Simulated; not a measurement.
**Eu2CoSi3 under changes of volume**

One of the cells (20.335 Å³/atom); the others are scaled copies at fixed shape and fractional positions:

```
Eu Co Si
1.0
     4.00707    0.00000    0.00000
    -2.00354    3.47023    0.00000
     0.00000    0.00000    8.77420
Eu Co Si
2 1 3
Direct
  0.66667 0.33333 0.26022
  0.66667 0.33333 0.73978
  0.00000 0.00000 0.50000
  0.33333 0.66667 0.00000
  0.33333 0.66667 0.50000
  0.00000 0.00000 0.00000
```

The cell comes from a database or a generator and needn't be the stable form of this composition.

| Item | Value |
| --- | --- |
| Program | unnamed code |
| Functional | PBE |
| Potentials or basis | built-in PAW |
| Cutoff | 420 eV (not typed: the program's choice for these potentials) |
| k mesh | 8 × 8 × 3 |
| Occupations | fermi-dirac, width 0.05 eV |
| Spin | collinear spin, ferromagnetic start |
| Starting moments | [7.0, 7.0, 2.0, 0.0, 0.0, 0.0] μB |

```tsv
volume (Å³/atom)	energy over the lowest point (meV/atom)	pressure (GPa)	moment (μB per cell)	largest force (eV/Å)
19.115	13.79	4.7	13.47	0.144
19.521	4.59	2.7	13.49	0.104
19.928	0.24	0.9	13.50	0.067
20.335	0.00	-0.6	13.51	0.034
20.742	3.53	-2.1	13.53	0.002
21.148	10.51	-3.3	13.55	0.027
21.555	?	?	?	?
```

**Question.** What does the run at 21.555 Å³/atom give?

**Answer.** Energy over the lowest point 20.53 meV/atom; pressure -4.4 GPa; moment 13.57 μB per cell; largest force 0.055 eV/Å.

Worked out: A Birch-Murnaghan fit of order 3 (a polynomial in V^(-2/3)) to the other rows has its minimum at 20.15 Å³/atom with B0 = V·E''(V) = 77 GPa and B' = 4.6 at fixed shape and positions, which overstates the stiffness. It gives 20.47 meV/atom at 21.555 Å³/atom, against the run's 20.53, and -dE/dV = -4.5 GPa, against -4.4. A straight line through the other rows of the moment, of slope 0.0372 μB per Å³/atom, extrapolates to 13.56 μB, against the run's 13.57.

Energies are extrapolated to zero smearing.

Caveats: without U or exact exchange the f levels are misplaced, which can close gaps and shift moments and volumes; the starting moments weren't kept.

Cost: 7 timed runs behind this (PBE single point; inputs of 6 atoms) needed 20 to 25 s of wall time each (median 23 s), on 2 threads of Arm Neoverse V2. Launch command: `dft run input.yaml --threads 2 --pin off --max-ram 5120MiB --backend cpu --events-out ev --progress --plain --runs-dir out`. The hosts were shared, so the times are rough. The program was a development build.
